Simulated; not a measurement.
**CH7BGeSe: single points with varied inputs**

Aim: run CH7BGeSe under a spread of inputs, and see what each costs and gives.

Computed with an electronic-structure code, Gaussian basis. Level: the settings change from run to run.

## Step 1: The molecule

The structure was relaxed beforehand with PBE0-D4 in a triple-zeta def2 set.

SMILES `B[CH2][GeH2][SeH]`, 11 atoms, charge 0, spin multiplicity 1.

Atoms are counted from 1 here; the program's logs count them from 0.

Bond lengths: B1–C2 1.531 Å, B1–H5 1.198 Å, B1–H6 1.198 Å, C2–Ge3 1.982 Å, C2–H7 1.091 Å, C2–H8 1.093 Å, Ge3–Se4 2.360 Å, Ge3–H9 1.538 Å, Ge3–H10 1.539 Å, Se4–H11 1.469 Å. Angles: C2–B1–H5 120.6°, C2–B1–H6 120.5°, H5–B1–H6 118.8°, B1–C2–Ge3 103.8°, B1–C2–H7 116.5°, B1–C2–H8 115.9°, Ge3–C2–H7 104.6°, Ge3–C2–H8 103.0°, H7–C2–H8 111.0°, C2–Ge3–Se4 106.9°, C2–Ge3–H9 110.9°, C2–Ge3–H10 109.0°, Se4–Ge3–H9 110.3°, Se4–Ge3–H10 109.8°, H9–Ge3–H10 109.9°, Ge3–Se4–H11 92.9°.

## Step 2: r2SCAN/pcseg-2

Options: density fitting with def2-universal-jkfit.

in.yaml reads:

```yaml
crystal:
  periodic: [false, false, false]
  atoms:
    - {symbol: B, position_ang: [-1.136218, 1.264529, -0.344691]}
    - {symbol: C, position_ang: [0.365456, 1.037500, -0.541239]}
    - {symbol: Ge, position_ang: [0.737547, -0.603262, 0.506673]}
    - {symbol: Se, position_ang: [-0.752795, -2.263260, -0.263912]}
    - {symbol: H, position_ang: [-1.929745, 0.785072, -1.102711]}
    - {symbol: H, position_ang: [-1.540204, 1.862310, 0.611504]}
    - {symbol: H, position_ang: [0.692520, 0.796871, -1.554377]}
    - {symbol: H, position_ang: [1.025175, 1.778292, -0.081817]}
    - {symbol: H, position_ang: [0.526416, -0.353836, 2.009148]}
    - {symbol: H, position_ang: [2.188771, -1.044313, 0.247469]}
    - {symbol: H, position_ang: [-0.111523, -3.316901, 0.534652]}
basis:
  gaussian: {orbitals: pcseg-2, fitting: {mean_field: def2-universal-jkfit}}
hamiltonian: {xc: {name: r2SCAN}}
```

Command:

```sh
> dft run in.yaml --threads 4 --pin off --events-out ev --progress --plain --max-ram 10444MiB
```

Standard output:

```text
Functional definition: r2SCAN
  name "r2SCAN"
  cite "Furness, Kaplan, Ning, Perdew & Sun, J. Phys. Chem. Lett. 11, 8208 (2020) doi:10.1021/acs.jpclett.0c02405"
  cite "Furness, Kaplan, Ning, Perdew & Sun, J. Phys. Chem. Lett. 11, 9248 (2020) doi:10.1021/acs.jpclett.0c03077"
  parent r2scan
  parameter k0 = 0.174
  parameter k1 = 0.065
  parameter a1 = 4.9479
  exchange = r2scan_x(k0 = k0, k1 = k1, a1 = a1)
  correlation = r2scan_c
808 factors; integrals over basis functions are off by at most 1.2e0 eV
mean field evaluation 1: about -123687.7227 eV, gradient 6.1e1 eV
mean field evaluation 2: about -123675.9090 eV, gradient 8.3e1 eV
mean field evaluation 4: about -123696.3881 eV, gradient 4.1e0 eV
mean field evaluation 8: about -123696.4455 eV, gradient 1.2e-1 eV
mean field evaluation 16: about -123696.4455 eV, gradient 1.7e-5 eV
mean field -123696.44552777 eV, -4545.7605286832 hartree, gradient 1.7e-5 eV, S^2 0.000000; 0 other end points of the search recorded, 0 dependent functions left out
reference -123696.44554618 eV, -4545.7605293597 hartree; 42, 42 occupied and 202, 202 virtual orbitals, 808 factors
Total energy: -123696.44554618 eV, -4545.7605293597 hartree
```

Wall time 4 s (4 threads of Arm Neoverse V2, shared host); peak memory 0.54 GiB.

## Step 3: PBE0/def2-TZVP

Set apart from the defaults: atoms shaken by 0.15 Å, D3(BJ) dispersion.

in.yaml reads:

```yaml
crystal:
  periodic: [false, false, false]
  atoms:
    - {symbol: B, position_ang: [-1.088473, 1.107911, -0.551078]}
    - {symbol: C, position_ang: [-0.025711, 1.108839, -0.687680]}
    - {symbol: Ge, position_ang: [0.817332, -0.815601, 0.244096]}
    - {symbol: Se, position_ang: [-0.606320, -2.284494, -0.060342]}
    - {symbol: H, position_ang: [-2.061640, 0.698834, -0.862435]}
    - {symbol: H, position_ang: [-1.466215, 1.904443, 0.635572]}
    - {symbol: H, position_ang: [0.617042, 0.800469, -1.849186]}
    - {symbol: H, position_ang: [0.739248, 1.956282, 0.224560]}
    - {symbol: H, position_ang: [0.474289, -0.211280, 1.808072]}
    - {symbol: H, position_ang: [2.014082, -0.840757, 0.201822]}
    - {symbol: H, position_ang: [-0.239012, -3.365705, 0.567232]}
basis:
  gaussian: {orbitals: def2-TZVP}
hamiltonian: {xc: {name: PBE0}, dispersion: d3bj}
```

Same command.

Standard output:

```text
Functional definition: PBE0
  name "PBE0"
  cite "Adamo & Barone, J. Chem. Phys. 110, 6158 (1999) doi:10.1063/1.478522"
  cite "Perdew, Burke & Ernzerhof, Phys. Rev. Lett. 77, 3865 (1996) doi:10.1103/PhysRevLett.77.3865"
  parent pbe
  parameter a = 0.25
  parameter kappa = 0.804
  parameter beta = 0.06672455060314922
  exchange = (1 - a)*pbe_x(kappa = kappa, mu = beta*pi^2/3) + a*exact_x
  correlation = pbe_c(beta = beta)
1470 factors; their error is unknown
mean field evaluation 1: about -123648.5684 eV, gradient 8.2e1 eV
mean field evaluation 2: about -123586.0932 eV, gradient 1.5e2 eV
mean field evaluation 4: about -123664.8127 eV, gradient 8.0e0 eV
mean field evaluation 8: about -123665.0090 eV, gradient 1.5e-1 eV
mean field evaluation 16: about -123665.6858 eV, gradient 4.8e-4 eV
mean field -123665.68582917 eV, -4544.6301306096 hartree, gradient 7.5e-5 eV, S^2 0.000000; 0 other end points of the search recorded, 0 dependent functions left out
reference -123665.68586431 eV, -4544.6301319009 hartree; 42, 42 occupied and 158, 158 virtual orbitals, 1470 factors
Total energy: -123665.95926013 eV, -4544.6401790120 hartree
```

It took 2.6 s on 4 threads of Arm Neoverse V2, shared host; peak memory 0.54 GiB.

## Step 4: r2SCAN0/pcseg-2

Options: D3(BJ) with three-body dispersion.

in.yaml reads:

```yaml
crystal:
  periodic: [false, false, false]
  atoms:
    - {symbol: B, position_ang: [-1.136218, 1.264529, -0.344691]}
    - {symbol: C, position_ang: [0.365456, 1.037500, -0.541239]}
    - {symbol: Ge, position_ang: [0.737547, -0.603262, 0.506673]}
    - {symbol: Se, position_ang: [-0.752795, -2.263260, -0.263912]}
    - {symbol: H, position_ang: [-1.929745, 0.785072, -1.102711]}
    - {symbol: H, position_ang: [-1.540204, 1.862310, 0.611504]}
    - {symbol: H, position_ang: [0.692520, 0.796871, -1.554377]}
    - {symbol: H, position_ang: [1.025175, 1.778292, -0.081817]}
    - {symbol: H, position_ang: [0.526416, -0.353836, 2.009148]}
    - {symbol: H, position_ang: [2.188771, -1.044313, 0.247469]}
    - {symbol: H, position_ang: [-0.111523, -3.316901, 0.534652]}
basis:
  gaussian: {orbitals: pcseg-2}
hamiltonian: {xc: {name: r2SCAN0}, dispersion: d3bjatm}
output: {forces: true}
```

Same command.

Standard output, shortened:

```text
Functional definition: r2SCAN0
  name "r2SCAN0"
  cite "Bursch, Neugebauer, Ehlert & Grimme, J. Chem. Phys. 156, 134105 (2022) doi:10.1063/5.0086040"
  cite "Furness, Kaplan, Ning, Perdew & Sun, J. Phys. Chem. Lett. 11, 8208 (2020) doi:10.1021/acs.jpclett.0c02405"
  cite "Furness, Kaplan, Ning, Perdew & Sun, J. Phys. Chem. Lett. 11, 9248 (2020) doi:10.1021/acs.jpclett.0c03077"
  parent r2scan
[...]
1498 factors; their error is unknown
[...]
mean field -123695.39114983 eV, -4545.7217810088 hartree, gradient 5.1e-5 eV, S^2 0.000000; 0 other end points of the search recorded, 0 dependent functions left out
[...]
reference -123695.39116454 eV, -4545.7217815493 hartree; 42, 42 occupied and 202, 202 virtual orbitals, 1498 factors
Total energy: -123695.48113306 eV, -4545.7250878316 hartree
Atom 0 at    -1.136218     1.264529    -0.344691 Å, force    -0.076040     0.015353     0.004475 eV/Å
Atom 1 at     0.365456     1.037500    -0.541239 Å, force     0.105366    -0.026450    -0.002595 eV/Å
Atom 2 at     0.737547    -0.603262     0.506673 Å, force     0.079978     0.034307     0.029274 eV/Å
Atom 3 at    -0.752795    -2.263260    -0.263912 Å, force     0.131839    -0.055461     0.124260 eV/Å
Atom 4 at    -1.929745     0.785072    -1.102711 Å, force     0.097279     0.054131     0.087346 eV/Å
Atom 5 at    -1.540204     1.862310     0.611504 Å, force     0.049817    -0.071089    -0.107560 eV/Å
Atom 6 at     0.692520     0.796871    -1.554377 Å, force    -0.054802     0.041181     0.174677 eV/Å
Atom 7 at     1.025175     1.778292    -0.081817 Å, force    -0.108555    -0.128381    -0.079840 eV/Å
Atom 8 at     0.526416    -0.353836     2.009148 Å, force     0.020403    -0.032983    -0.173775 eV/Å
Atom 9 at     2.188771    -1.044313     0.247469 Å, force    -0.173861     0.045466     0.034304 eV/Å
Atom 10 at    -0.111523    -3.316901     0.534652 Å, force    -0.071424     0.123926    -0.090566 eV/Å
Dipole moment:     0.373791     0.081228     0.085484 e Å
```

Run time: 7 s. Hardware: 4 threads of Arm Neoverse V2, shared host; peak memory 0.84 GiB.

Largest force 0.189 eV/Å, dipole 1.88 D.

## Step 5: BHLYP/def2-TZVPP

This run has high accuracy.

in.yaml: that of step 4 with these lines changed.

```diff
@@ -15,4 +15,5 @@
 basis:
-  gaussian: {orbitals: pcseg-2}
-hamiltonian: {xc: {name: r2SCAN0}, dispersion: d3bjatm}
+  gaussian: {orbitals: def2-TZVPP}
+hamiltonian: {xc: {name: BHLYP}}
+accuracy: high
 output: {forces: true}
```

Same command.

Standard output, shortened:

```text
Functional definition: BHLYP
  name "BHLYP"
  cite "Becke, J. Chem. Phys. 98, 1372 (1993) doi:10.1063/1.464304"
  cite "Becke, Phys. Rev. A 38, 3098 (1988) doi:10.1103/PhysRevA.38.3098"
  cite "Lee, Yang & Parr, Phys. Rev. B 37, 785 (1988) doi:10.1103/PhysRevB.37.785"
[...]
4371 factors; integrals over basis functions are off by at most 3.0e-8 eV
[...]
mean field -123694.31254714 eV, -4545.6821430911 hartree, gradient 7.0e-8 eV, S^2 0.000000; 0 other end points of the search recorded, 0 dependent functions left out
[...]
reference -123694.31257982 eV, -4545.6821442918 hartree; 42, 42 occupied and 214, 214 virtual orbitals, 4371 factors
Total energy: -123694.31257982 eV, -4545.6821442918 hartree
Atom 0 at    -1.136218     1.264529    -0.344691 Å, force    -0.219554     0.142068    -0.039637 eV/Å
Atom 1 at     0.365456     1.037500    -0.541239 Å, force     0.204225     0.040588    -0.040832 eV/Å
Atom 2 at     0.737547    -0.603262     0.506673 Å, force     0.206723     0.028861     0.087982 eV/Å
Atom 3 at    -0.752795    -2.263260    -0.263912 Å, force     0.116408    -0.253195     0.154856 eV/Å
Atom 4 at    -1.929745     0.785072    -1.102711 Å, force     0.183896     0.125071     0.192413 eV/Å
Atom 5 at    -1.540204     1.862310     0.611504 Å, force     0.084509    -0.144322    -0.229481 eV/Å
Atom 6 at     0.692520     0.796871    -1.554377 Å, force    -0.107152     0.116545     0.296375 eV/Å
Atom 7 at     1.025175     1.778292    -0.081817 Å, force    -0.210986    -0.187538    -0.177396 eV/Å
Atom 8 at     0.526416    -0.353836     2.009148 Å, force     0.029396    -0.040034    -0.149807 eV/Å
Atom 9 at     2.188771    -1.044313     0.247469 Å, force    -0.157932     0.033472     0.046502 eV/Å
Atom 10 at    -0.111523    -3.316901     0.534652 Å, force    -0.129532     0.138484    -0.140977 eV/Å
Dipole moment:     0.353587     0.094925     0.079915 e Å
```

It took 23 s on 4 threads of Arm Neoverse V2, shared host; peak memory 2 GiB.

Largest force 0.336 eV/Å, dipole 1.80 D.

## Step 6: CAM-B3LYP/def2-TZVP

This run has the search for lower states set to full.

in.yaml: that of step 5 with these lines changed.

```diff
@@ -15,5 +15,4 @@
 basis:
-  gaussian: {orbitals: def2-TZVPP}
-hamiltonian: {xc: {name: BHLYP}}
-accuracy: high
-output: {forces: true}
+  gaussian: {orbitals: def2-TZVP}
+hamiltonian: {xc: {name: CAM-B3LYP}}
+scf: {lower_state_search: full}
```

Launched as before.

Standard output, shortened:

```text
Functional definition: CAM-B3LYP
  name "CAM-B3LYP"
  cite "Yanai, Tew & Handy, Chem. Phys. Lett. 393, 51 (2004) doi:10.1016/j.cplett.2004.06.011"
  cite "Iikura, Tsuneda, Yanai & Hirao, J. Chem. Phys. 115, 3540 (2001) doi:10.1063/1.1383587"
  cite "Becke, Phys. Rev. A 38, 3098 (1988) doi:10.1103/PhysRevA.38.3098"
  cite "Lee, Yang & Parr, Phys. Rev. B 37, 785 (1988) doi:10.1103/PhysRevB.37.785"
  cite "Vosko, Wilk & Nusair, Can. J. Phys. 58, 1200 (1980) doi:10.1139/p80-159"
[...]
  # Exact exchange under (alpha + beta erf(omega r))/r, Becke's under what is left of 1/r.
[...]
1455 factors; their error is unknown
384 factors; integrals over basis functions are off by at most 1.6e-5 eV
[...]
mean field -123701.59588341 eV, -4545.9498007620 hartree, gradient 3.1e-5 eV, S^2 0.000000; 0 other end points of the search recorded, 0 dependent functions left out
reference -123701.59602589 eV, -4545.9498059981 hartree; 42, 42 occupied and 158, 158 virtual orbitals, 1455 factors
Total energy: -123701.59602589 eV, -4545.9498059981 hartree
```

Wall time 3.3 s (4 threads of Arm Neoverse V2, shared host); peak memory 0.62 GiB.

[end of part 1 of 2]
